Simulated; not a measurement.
# ZrBr: stress in a strained cell

Aim: deform ZrBr (equal xx and yy strain of +2 %) and compute stress, forces and field gradients with LAPW, PAW and all-electron datasets made for the crystal.

Program: an electronic-structure code. Level of theory: DFT LDA, scalar-relativistic. These are calculated values, not measurements.

**1. The system as given**

It takes space group R-3m (No. 166, trigonal). Conventional cell: a = 3.503 Å, b = 3.503 Å, c = 28.071 Å, α = 90.00°, β = 90.00°, γ = 120.00°. Zr (site symmetry 3m) is surrounded by 3 Br at 2.74 Å and 3 Zr at 3.13 Å. Br (site symmetry 3m) has 3 Zr at 2.74 Å as nearest neighbours.

Coordinates:

```
Zr Br
1.0
     1.75155    1.01126    9.35700
    -1.75155    1.01126    9.35700
     0.00000   -2.02252    9.35700
Zr Br
2 2
Direct
  0.20920 0.20920 0.20920
  0.79080 0.79080 0.79080
  0.39170 0.39170 0.39170
  0.60830 0.60830 0.60830
```

Atoms are numbered in the order of the input: Zr1, Zr2, Br3, Br4.

**2. After the deformation**

Space group R-3m before, R-3m after.

**3. All-electron LAPW**

input.yaml

```yaml
crystal:
  lattice:
    - [1.7865824152, 1.0314838383, 9.357]
    - [-1.7865824152, 1.0314838383, 9.357]
    - [0.0, -2.0629676766, 9.357]
  atoms:
    - { symbol: Zr, position: [0.2092, 0.2092, 0.2092] }
    - { symbol: Zr, position: [0.7908, 0.7908, 0.7908] }
    - { symbol: Br, position: [0.3917, 0.3917, 0.3917] }
    - { symbol: Br, position: [0.6083, 0.6083, 0.6083] }
kpoints:
  mp_grid: { grid: [10, 10, 10] }
  band_path:
    path:
      - [0.0, 0.0, 0.0]
      - [0.5, 0.5, 0.5]
      - [0.8252319285, 0.1747680715, 0.5]
      - [0.5, -0.1747680716, 0.1747680715]
      - [0.5, 0.0, 0.0]
      - [0.0, 0.0, 0.0]
      - [0.3373840358, -0.3373840358, 0.0]
      - [0.6626159642, 0.0, 0.3373840358]
      - [0.5, 0.0, 0.5]
    npoints: 5
scf:
  occupations: { method: fermi_dirac, width: 0.02 }
hamiltonian:
  xc: lda
  pseudopotentials: { kind: all_electron, lapw: { basis_error: 0.0005 } }
output:
  forces: true
  stress: true
  eigenvalues: true
```

Command:

```
$ dft run input.yaml --threads 1 --pin off --max-ram 4096MiB --backend cpu --events-out ev --progress --plain --runs-dir out
```

What it wrote:

```text
LAPW: plane waves up to 7.784 Å⁻¹, error target 5.0e-4 eV per atom; small_component_spin mean_spin; Br in spheres of 1.360 Å, 25 of its electrons in bands, Dirac shells []; Zr in spheres of 1.408 Å, 28 of its electrons in bands, Dirac shells []
Engine: dft
Pseudopotentials: kind: all_electron
Pseudopotential: Zr, LAPW, valence charge 28, Koelling and Harmon's equation, gaussian nucleus
Pseudopotential: Br, LAPW, valence charge 25, Koelling and Harmon's equation, gaussian nucleus
Functional definition: SPW92
  exchange = slater_x
  correlation = pw_c
Crystal: 4 atoms, lattice volume = 103.460 Å³
Basis set: ecut = 230.87389205528984 eV, 845 PW (Γ), FFT grids on a1−a3, a2−a3, a3, exchange–correlation at level 2
Bands: 64, of which v1, the nominal top of the filled ones, is band 53 counted from 1 (52 counted from 0)
Symmetry: 12 space group operations
Space group: R-3m (ITA 166), of the structure as read, at distance tolerance 4.7e-5 Å
k-points: 116 of 1000
Non-local potential: Zr, projectors of the file, none
Non-local potential: Br, projectors of the file, none
Initial density: superposition of atomic densities (chi_scale 0.1, normalization cell, long waves of neutral atoms (reshape's long-wave potential 5.47 eV rms, cloud 2.95 Å wide))
Initial wavefunctions: plane waves of lowest kinetic energy (no species holds an atomic orbital)
Functional: x = slater, c = lda
iter 1 solved again at ethr=5.76e-3 eV; its pass at ethr=1.00e-1 eV (dr2=6.10e0 eV) is discarded
SCF iter   1: F=—  HF=-337318.889741 eV  |F-HF|=—  |Δ(HF+E_count)|=         —  Δρ=2.70e-2  dr2=6.11e0  ethr=5.76e-3  ⟨swp⟩=2.0  Hψ=44172  notcnv=0
preconditioner: auto → LDOS  [insulator: Δε(μ)=0.245 eV  Ē_g=9.046 eV  σ=0.020 eV  W_gap=0.81  n_scr=44 (ndim 8)  ℏωp=17.1 eV  f_vac=0.127  D(μ)=0.86/eV (n_scr^D=2)  ε∞_Penn≈4.6  β→1.0]
SCF iter   2: F=—  HF=-337322.340190 eV  |F-HF|=—  |Δ(HF+E_count)|=    3.45e0  Δρ=4.78e-2  dr2=2.95e1  ethr=5.76e-3  ⟨swp⟩=3.8  Hψ=24476  notcnv=0  recentre
iter 3 solved again at ethr=3.14e-4 eV; its pass at ethr=5.76e-3 eV (dr2=3.32e-1 eV) is discarded
SCF iter   3: F=—  HF=-337317.777973 eV  |F-HF|=—  |Δ(HF+E_count)|=    4.56e0  Δρ=1.12e-2  dr2=3.32e-1  ethr=3.14e-4  ⟨swp⟩=2.0  Hψ=38205  notcnv=0  defer=1
SCF iter   4: F=—  HF=-337317.738923 eV  |F-HF|=—  |Δ(HF+E_count)|=         —  Δρ=6.14e-3  dr2=7.29e-2  ethr=3.13e-4  ⟨swp⟩=3.0  Hψ=24414  notcnv=0
the basis was enlarged: its passes take 579.5 KiB over the memory plan, 1 of 1 planned eigensolver slots
SCF iter   5: F=—  HF=-337317.688750 eV  |F-HF|=—  |Δ(HF+E_count)|=   5.02e-2  Δρ=1.02e-3  dr2=1.79e-3  ethr=6.88e-5  ⟨swp⟩=2.0  Hψ=23163  notcnv=0
SCF iter   6: F=—  HF=-337317.688193 eV  |F-HF|=—  |Δ(HF+E_count)|=   5.57e-4  Δρ=2.55e-4  dr2=1.64e-4  ethr=1.69e-6  ⟨swp⟩=3.0  Hψ=22452  notcnv=0
SCF iter   7: F=—  HF=-337317.688056 eV  |F-HF|=—  |Δ(HF+E_count)|=   1.37e-4  Δρ=8.19e-5  dr2=8.67e-6  ethr=1.55e-7  ⟨swp⟩=2.1  Hψ=22087  notcnv=0
SCF iter   8: F=—  HF=-337317.688052 eV  |F-HF|=—  |Δ(HF+E_count)|=   4.14e-6  Δρ=1.93e-5  dr2=5.49e-7  ethr=8.18e-9  ⟨swp⟩=2.0  Hψ=22074  notcnv=0
SCF iter   9: F=—  HF=-337317.688052 eV  |F-HF|=—  |Δ(HF+E_count)|=   2.29e-7  Δρ=8.50e-6  dr2=1.35e-7  ethr=5.18e-10  ⟨swp⟩=2.2  Hψ=22109  notcnv=0
SCF iter  10: F=-337317.688052 eV  HF=-337317.688052 eV  |F-HF|=1.11e-9  |Δ(HF+E_count)|=   5.20e-8  Δρ=1.32e-6  dr2=2.25e-9  ethr=1.28e-10  ⟨swp⟩=2.1  Hψ=22082  notcnv=0
SCF 1 converged in 10 iterations: F = -337317.688052 eV  dr2 = 2.25e-9
NSCF: frozen V_eff on 41 k-points
SCF converged after 10 iterations
Free energy (F): -337317.688052 eV
Harris-Foulkes:  -337317.688052 eV  (|F-HF|=1.11e-9)
Internal energy: -337317.687073 eV  (E = F + TS)
E sigma→0 (E₀):  -337317.687562 eV
Entropy (-TS):   -0.000979 eV (-0.245 meV/atom)
Fermi energy:    11.611032 eV
--- Per-component energies (eV) ---
  E_band       = -10794.770190
  E_kinetic    = 347192.882395
  E_xc         = -10846.525782
  E_electrostatic = -673664.043686  (all electrons and nuclei)
  E_smearing   = -0.000979  (= −TS)
  E_closure    = 0.000000  (closes the sum)
  E_atoms      = -337293.189893  (free atoms, spherical and without spin; not in F)
  Σ components = -337317.688052   (vs F -337317.688052, Δ=0.00e0)
  Basis errors (estimates in eV, not in F): energy 2.0e-4 per atom: plane waves 1.7e-4 (9.8e-5 summed), levels above the bands 8.6e-137, relativity 4.2e-9, radial functions 2.8e-5, core shells 5.9e-7; eigenvalues (radial functions only) 4.2e-7; not estimated: angular momenta, meshes, grids; target (lapw.basis_error) 5.0e-4; muffin-tin radii Br 1.360 Å, Zr 1.408 Å
--- Forces (eV/Å), atoms counted from 1 ---
  atom   1  Zr     0.00000000     0.00000000    -0.40713572
  atom   2  Zr    -0.00000000    -0.00000000     0.40713572
  atom   3  Br     0.00000000     0.00000000     0.31921552
  atom   4  Br    -0.00000000    -0.00000000    -0.31921552
  max |Σ_I F_I| component: 0.00e0 eV/Å
--- Stress (GPa, compression-positive) ---
       -6.091195       0.000000      -0.000000
        0.000000      -6.091195       0.000000
       -0.000000       0.000000      -5.063546
  P = ⅓ Tr σ = -5.7486 GPa (-57.486 kbar)
--- Band table (eV; the first three rows and the last of 116) ---
  k-point 0: bands = ["-300.4015", "-300.4015", "-300.3844", "-300.3844", "-300.3844", "-300.3844", "-221.3850", "-221.3850", "-158.2109", "-158.2109", "-158.2109", "-158.2109", "-158.2069", "-158.2069", "-158.1940", "-158.1940", "-158.1940", "-158.1940", "-157.4026", "-157.4026", "-157.3936", "-157.3936", "-157.3936", "-157.3936", "-51.2624", "-51.2624", "-51.2624", "-51.2624", "-51.2623", "-51.2623", "-51.2534", "-51.2534", "-51.2534", "-51.2534", "-37.9053", "-37.8267", "-16.2371", "-15.8177", "-15.8177", "-15.8144", "-15.7136", "-15.7136", "-5.7637", "-5.5598", "4.8232", "6.1077", "7.7857", "7.7857", "7.9525", "7.9525", "9.0231", "10.2966", "11.7845", "11.7845", "12.2233", "12.3811", "12.3811", "13.1052", "13.1052", "14.5485", "14.5485", "14.7036", "15.3119", "18.5064"]
  k-point 1: bands = ["-300.4015", "-300.4015", "-300.3844", "-300.3844", "-300.3844", "-300.3844", "-221.3850", "-221.3850", "-158.2109", "-158.2109", "-158.2109", "-158.2109", "-158.2069", "-158.2069", "-158.1940", "-158.1940", "-158.1940", "-158.1940", "-157.4026", "-157.4026", "-157.3936", "-157.3936", "-157.3936", "-157.3936", "-51.2624", "-51.2624", "-51.2624", "-51.2624", "-51.2624", "-51.2623", "-51.2534", "-51.2534", "-51.2533", "-51.2533", "-37.9012", "-37.8260", "-16.2253", "-15.8886", "-15.8272", "-15.7739", "-15.7386", "-15.7166", "-5.7097", "-5.5173", "4.9501", "6.1757", "7.3904", "7.4543", "7.7131", "7.8949", "9.2608", "10.2304", "11.5175", "11.8038", "12.3161", "12.5062", "12.5119", "13.0365", "13.2597", "14.1777", "14.6357", "15.2946", "16.2432", "18.6079"]
  k-point 2: bands = ["-300.4015", "-300.4015", "-300.3844", "-300.3844", "-300.3844", "-300.3844", "-221.3850", "-221.3850", "-158.2109", "-158.2109", "-158.2109", "-158.2109", "-158.2069", "-158.2069", "-158.1940", "-158.1940", "-158.1940", "-158.1940", "-157.4026", "-157.4026", "-157.3936", "-157.3936", "-157.3936", "-157.3936", "-51.2624", "-51.2624", "-51.2624", "-51.2624", "-51.2623", "-51.2623", "-51.2534", "-51.2534", "-51.2532", "-51.2532", "-37.8903", "-37.8248", "-16.1963", "-15.9807", "-15.8511", "-15.8090", "-15.7535", "-15.7252", "-5.5641", "-5.4031", "5.2766", "6.3046", "6.4957", "6.6246", "7.5398", "7.7249", "9.5321", "10.1238", "11.0429", "11.9624", "12.2072", "12.8445", "12.8788", "13.0070", "13.6317", "14.4331", "14.8108", "16.2814", "17.4502", "18.5844"]
  k-point 115: bands = ["-300.4015", "-300.4015", "-300.3844", "-300.3844", "-300.3844", "-300.3844", "-221.3850", "-221.3850", "-158.2109", "-158.2109", "-158.2109", "-158.2109", "-158.2069", "-158.2069", "-158.1940", "-158.1940", "-158.1940", "-158.1940", "-157.4026", "-157.4026", "-157.3936", "-157.3936", "-157.3936", "-157.3936", "-51.2624", "-51.2624", "-51.2624", "-51.2624", "-51.2623", "-51.2623", "-51.2534", "-51.2534", "-51.2534", "-51.2534", "-37.9053", "-37.8267", "-16.2369", "-15.8177", "-15.8177", "-15.8146", "-15.7136", "-15.7136", "-5.7402", "-5.5849", "5.1212", "5.6301", "7.8547", "7.8547", "7.8795", "7.8795", "9.7110", "9.8598", "11.7645", "11.7645", "12.2172", "12.4159", "12.4159", "13.1078", "13.1078", "14.1852", "14.5551", "14.5551", "15.9524", "18.1442"]
```

It took 3.6 min on 1 thread of Arm Neoverse V1, shared host; peak memory 1.1 GiB.

In short: pressure -5.75 GPa; no gap; largest force 0.407 eV/Å.

**4. PAW with frozen cores**

input.yaml

```yaml
crystal:
  lattice:
    - [1.7865824152, 1.0314838383, 9.357]
    - [-1.7865824152, 1.0314838383, 9.357]
    - [0.0, -2.0629676766, 9.357]
  atoms:
    - { symbol: Zr, position: [0.2092, 0.2092, 0.2092] }
    - { symbol: Zr, position: [0.7908, 0.7908, 0.7908] }
    - { symbol: Br, position: [0.3917, 0.3917, 0.3917] }
    - { symbol: Br, position: [0.6083, 0.6083, 0.6083] }
kpoints:
  mp_grid: { grid: [10, 10, 10] }
scf:
  occupations: { method: fermi_dirac, width: 0.02 }
hamiltonian:
  xc: lda
  pseudopotentials: { kind: paw }
output:
  forces: true
  stress: true
  eigenvalues: true
  efg: { contact_densities: true }
  write_density: true
  write_potential: true
  elf: true
  volumetric_format: npy
```

Command:

```
$ dft run input.yaml --threads 1 --pin off --max-ram 4096MiB --backend cpu --events-out ev --progress --plain --runs-dir out
```

What it wrote:

```text
basis.fft_grid_basis auto: the FFT boxes are laid along the combinations [[1, -1, 0], [0, 1, 0], [0, -1, 1]] of the cell's own vectors, 3.573, 9.582 and 3.573 Å long. The dense box has 24×72×24 points. Along the cell's own vectors, as sized, it would have 72×72×72, 9.00 times as many. Of the 12 symmetry operations that the crystal satisfies within crystal.symmetry.tolerance (time reversal apart; of a slab, those that keep its plane) the dense box along the cell's own vectors carries 12, and the one as laid loses 8 of those. basis.fft_grid_basis: typed keeps the cell's own vectors: state it where this run's energies or levels are differenced outside the engine with another run's, or held beside a run that keeps those vectors. Those combinations have planes normal to reciprocal vector 3, as the cell's own vectors have. Each planar average written beside output.write_density, output.write_potential has a row for each plane of the box: 24. The volumetric files lie along those combinations, not along the cell's own vectors: a cube or XSF file states them, and fields.json those of NumPy files.
Zr: output.efg is read without spin–orbit coupling, which moves field gradients at and beside such atoms by some per cent and up to a factor of two; PAW files take it under magnetization.noncollinear and magnetization.spin_orbit
[... 1 set-up line as earlier in the session ...]
Pseudopotentials: kind: paw
Pseudopotential: Zr, paw, valence charge 12, recommended cutoff 420 eV (normal)
Pseudopotential: Br, paw, valence charge 7, recommended cutoff 420 eV (normal)
[... 3 set-up lines as earlier in the session ...]
Crystal: 4 atoms, lattice volume = 103.460 Å³
Basis set: ecut = 420 eV, 1993 PW (Γ), FFT grids on a1−a2, a2, −a2+a3
Bands: 23, of which v1, the nominal top of the filled ones, is band 19 counted from 1 (18 counted from 0)
[... 2 set-up lines as earlier in the session ...]
k-points: 116 of 1000
Non-local potential: Zr, projectors of the file, l = 0: 3, l = 1: 2, l = 2: 2, l = 3: 2
Non-local potential: Br, projectors of the file, l = 0: 2, l = 1: 2, l = 2: 2
PAW form: soft (Blöchl's): semilocal exchange-correlation on the pseudo side does not see the compensation charge
PAW frozen core: Zr, regenerated for the run's functional, and the local potential with it (the file was generated under x = pbe(κ = 0.804, μ = 0.2195149727645171), c = pbe(β = 0.06672455060314922))
PAW frozen core: Br, regenerated for the run's functional, and the local potential with it (the file was generated under x = pbe(κ = 0.804, μ = 0.2195149727645171), c = pbe(β = 0.06672455060314922))
PAW one-centre angular grid: Zr, 590 points (default); XC on 64 Gauss nodes
PAW one-centre angular grid: Br, 110 points (default); XC on 64 Gauss nodes
Initial density: superposition of atomic densities (neutral atoms: chi_scale 0, normalization atom), corrected by the library's trained network
Initial wavefunctions: pseudopotential atomic-orbital guess
[... 1 set-up line as earlier in the session ...]
SCF iter   1: F=—  HF=-13546.679900 eV  |F-HF|=—  |Δ(HF+E_count)|=         —  Δρ=5.33e-3  dr2=1.94e-2  ethr=1.77e-3  ⟨swp⟩=6.5  Hψ=13422  notcnv=0
preconditioner: auto → LDOS  [insulator: Δε(μ)=0.093 eV  Ē_g=7.513 eV  σ=0.020 eV  W_gap=0.56  n_scr=24 (ndim 8)  ℏωp=17.1 eV  f_vac=0.025  D(μ)=0.76/eV (n_scr^D=2)  ε∞_Penn≈6.2  β→1.0]
SCF iter   2: F=—  HF=-13546.685602 eV  |F-HF|=—  |Δ(HF+E_count)|=   5.70e-3  Δρ=2.28e-3  dr2=3.21e-2  ethr=5.12e-5  ⟨swp⟩=3.8  Hψ=6886  notcnv=0
SCF iter   3: F=—  HF=-13546.683683 eV  |F-HF|=—  |Δ(HF+E_count)|=   1.92e-3  Δρ=1.76e-3  dr2=2.07e-2  ethr=5.12e-5  ⟨swp⟩=3.1  Hψ=4601  notcnv=0
SCF iter   4: F=—  HF=-13546.680588 eV  |F-HF|=—  |Δ(HF+E_count)|=   3.09e-3  Δρ=7.22e-4  dr2=3.37e-3  ethr=5.12e-5  ⟨swp⟩=1.5  Hψ=3667  notcnv=0
SCF iter   5: F=—  HF=-13546.680035 eV  |F-HF|=—  |Δ(HF+E_count)|=   5.53e-4  Δρ=1.66e-4  dr2=1.89e-4  ethr=8.87e-6  ⟨swp⟩=2.0  Hψ=3341  notcnv=0
SCF iter   6: F=—  HF=-13546.680004 eV  |F-HF|=—  |Δ(HF+E_count)|=   3.04e-5  Δρ=2.30e-5  dr2=2.25e-6  ethr=4.98e-7  ⟨swp⟩=2.0  Hψ=3595  notcnv=0
SCF iter   7: F=—  HF=-13546.680001 eV  |F-HF|=—  |Δ(HF+E_count)|=   2.87e-6  Δρ=4.13e-6  dr2=5.67e-8  ethr=2.63e-10  ⟨swp⟩=9.9  Hψ=22505  notcnv=0
SCF iter   8: F=-13546.680001 eV  HF=-13546.680001 eV  |F-HF|=1.53e-10  |Δ(HF+E_count)|=   9.65e-9  Δρ=6.13e-7  dr2=3.50e-10  ethr=1.49e-10  ⟨swp⟩=7.0  Hψ=17251  notcnv=0
SCF 1 converged in 8 iterations: F = -13546.680001 eV  dr2 = 3.50e-10
SCF converged after 8 iterations
Free energy (F): -13546.680001 eV
Harris-Foulkes:  -13546.680001 eV  (|F-HF|=1.53e-10)
Internal energy: -13546.679020 eV  (E = F + TS)
E sigma→0 (E₀):  -13546.679511 eV
Entropy (-TS):   -0.000981 eV (-0.245 meV/atom)
Fermi energy:    9.583747 eV
--- Per-component energies (eV) ---
  E_band       = -303.643860
  E_kinetic    = 930.598387
  E_local      = -2498.701405  (includes V_loc(G=0)·N_el)
  E_nonlocal   = 311.499560
  E_hartree    = 866.818209
  E_xc         = -842.286306
  E_vxc        = -589.479376  (∫ρ·V_xc dr)
  E_paw        = -10019.613504  (= ΣΔE_a)
  E_vpaw       = -191.198003  (= ΣTr[D̂ρ^β])
  E_aug_tail   = 0.000042  (compensation charges beyond the density's cutoff)
  E_ewald      = -2296.147828
  E_core_change = 1.153824  (= ΣΔE_core)
  E_smearing   = -0.000981  (= −TS)
  E_closure    = 0.000000  (closes the sum)
  Σ components = -13546.680001   (vs F -13546.680001, Δ=0.00e0)
--- Forces (eV/Å), atoms counted from 1 ---
  atom   1  Zr    -0.00000000    -0.00000000    -0.40739736
  atom   2  Zr     0.00000000     0.00000000     0.40739736
  atom   3  Br     0.00000000     0.00000000     0.32043930
  atom   4  Br    -0.00000000    -0.00000000    -0.32043930
  max |Σ_I F_I| component: 5.55e-17 eV/Å
--- Stress (GPa, compression-positive) ---
       -6.104382       0.000000      -0.000000
        0.000000      -6.104382       0.000000
       -0.000000       0.000000      -5.078135
  P = ⅓ Tr σ = -5.7623 GPa (-57.623 kbar)
--- PAW observables at the nuclei: V_zz in 10²¹ V/m², potentials from the cell's mean, atoms counted from 1 ---
  atom   1  Zr V_zz =    -1.661404   η = 0.0000   by run symmetry: allowed
            electrostatic potential = -5923.580652 V   contact ρ = 488378.051669 e/Å³
  atom   2  Zr V_zz =    -1.661404   η = 0.0000   by run symmetry: allowed
            electrostatic potential = -5923.580652 V   contact ρ = 488378.051669 e/Å³
  atom   3  Br V_zz =    +2.288725   η = 0.0000   by run symmetry: allowed
            electrostatic potential = -4910.086661 V   contact ρ = 291866.054659 e/Å³
  atom   4  Br V_zz =    +2.288725   η = 0.0000   by run symmetry: allowed
            electrostatic potential = -4910.086661 V   contact ρ = 291866.054659 e/Å³
--- Band table (eV; the first three rows and the last of 116) ---
  k-point 0: bands = ["-39.9400", "-39.8614", "-18.2700", "-17.8503", "-17.8503", "-17.8478", "-17.7463", "-17.7463", "-7.7879", "-7.5844", "2.7985", "4.0838", "5.7598", "5.7598", "5.9266", "5.9266", "6.9960", "8.2711", "9.7578", "9.7578", "10.1962", "10.3549", "10.3549"]
  k-point 1: bands = ["-39.9360", "-39.8608", "-18.2583", "-17.9214", "-17.8598", "-17.8071", "-17.7713", "-17.7493", "-7.7339", "-7.5418", "2.9254", "4.1519", "5.3643", "5.4282", "5.6872", "5.8690", "7.2341", "8.2047", "9.4908", "9.7770", "10.2889", "10.4800", "10.4855"]
  k-point 2: bands = ["-39.9250", "-39.8596", "-18.2293", "-18.0133", "-17.8838", "-17.8417", "-17.7868", "-17.7579", "-7.5884", "-7.4276", "3.2519", "4.2809", "4.4697", "4.5983", "5.5138", "5.6990", "7.5057", "8.0976", "9.0163", "9.9354", "10.1801", "10.8180", "10.8519"]
  k-point 115: bands = ["-39.9400", "-39.8614", "-18.2698", "-17.8503", "-17.8503", "-17.8480", "-17.7463", "-17.7463", "-7.7644", "-7.6094", "3.0962", "3.6062", "5.8287", "5.8287", "5.8536", "5.8536", "7.6846", "7.8333", "9.7378", "9.7378", "10.1906", "10.3897", "10.3897"]
```

Run time: 32 s. Hardware: 1 thread of Arm Neoverse V1, shared host; peak memory 0.53 GiB.

In short: pressure -5.76 GPa; no gap; largest force 0.407 eV/Å; Vzz Zr1 -1.66 (η = 0.00), Br3 2.29 (η = 0.00) (10²¹ V/m²).

The fields are shown in the conventional cell of this run's space group, carried over from its grid by interpolation.

Density in a lattice plane of the grid's cell (edges 3.57 and 28.07 Å, at 0.000 of the third edge), which holds Zr and Br.

Ten even steps from ' ' (0.01 e/Å³) to '@' (3.79 e/Å³):
```
      ..    
            
            
@@**      **
            
            
            
  --      --
      ..    
            
      ..    
  --      --
            
            
            
@@**      **
            
            
      ..    
            
```
Columns run along the first of these edges and rows up along the second, over one cell in 6 and 20 even steps from the bottom left corner. Atoms in the plane (fractional): Zr at (1.00, 0.21), Zr at (1.00, 0.79), Br at (1.00, 0.39), Br at (0.00, 0.61).

ELF in the same plane.

Values, 12 rows by 6 columns:
```
0.07 0.14 0.46 0.61 0.46 0.14
0.26 0.23 0.35 0.39 0.34 0.23
0.22 0.12 0.46 0.66 0.46 0.12
0.27 0.12 0.02 0.04 0.02 0.12
0.73 0.85 0.47 0.07 0.47 0.85
0.61 0.57 0.35 0.22 0.35 0.57
0.73 0.85 0.47 0.07 0.47 0.85
0.27 0.12 0.02 0.04 0.02 0.12
0.22 0.12 0.46 0.66 0.46 0.12
0.26 0.23 0.34 0.39 0.35 0.23
0.07 0.14 0.46 0.61 0.46 0.14
0.00 0.01 0.02 0.03 0.02 0.01
```
Columns run along the first of these edges and rows up along the second, over one cell in 6 and 12 even steps from the bottom left corner. Atoms in the plane (fractional): Zr at (1.00, 0.21), Zr at (1.00, 0.79), Br at (1.00, 0.39), Br at (0.00, 0.61).

Both are smooth fields of the valence electrons: close to the nuclei they are not physical.

The highest ELF values outside the cores: 0.91 beside Br, off the lines to its neighbours, 0.9 Å from Br; 0.89 on the Br–Zr line, 0.9 Å from Br; 0.89 in the shell around Br, 0.9 Å from Br.

(Part 1 of 2 ends here.)
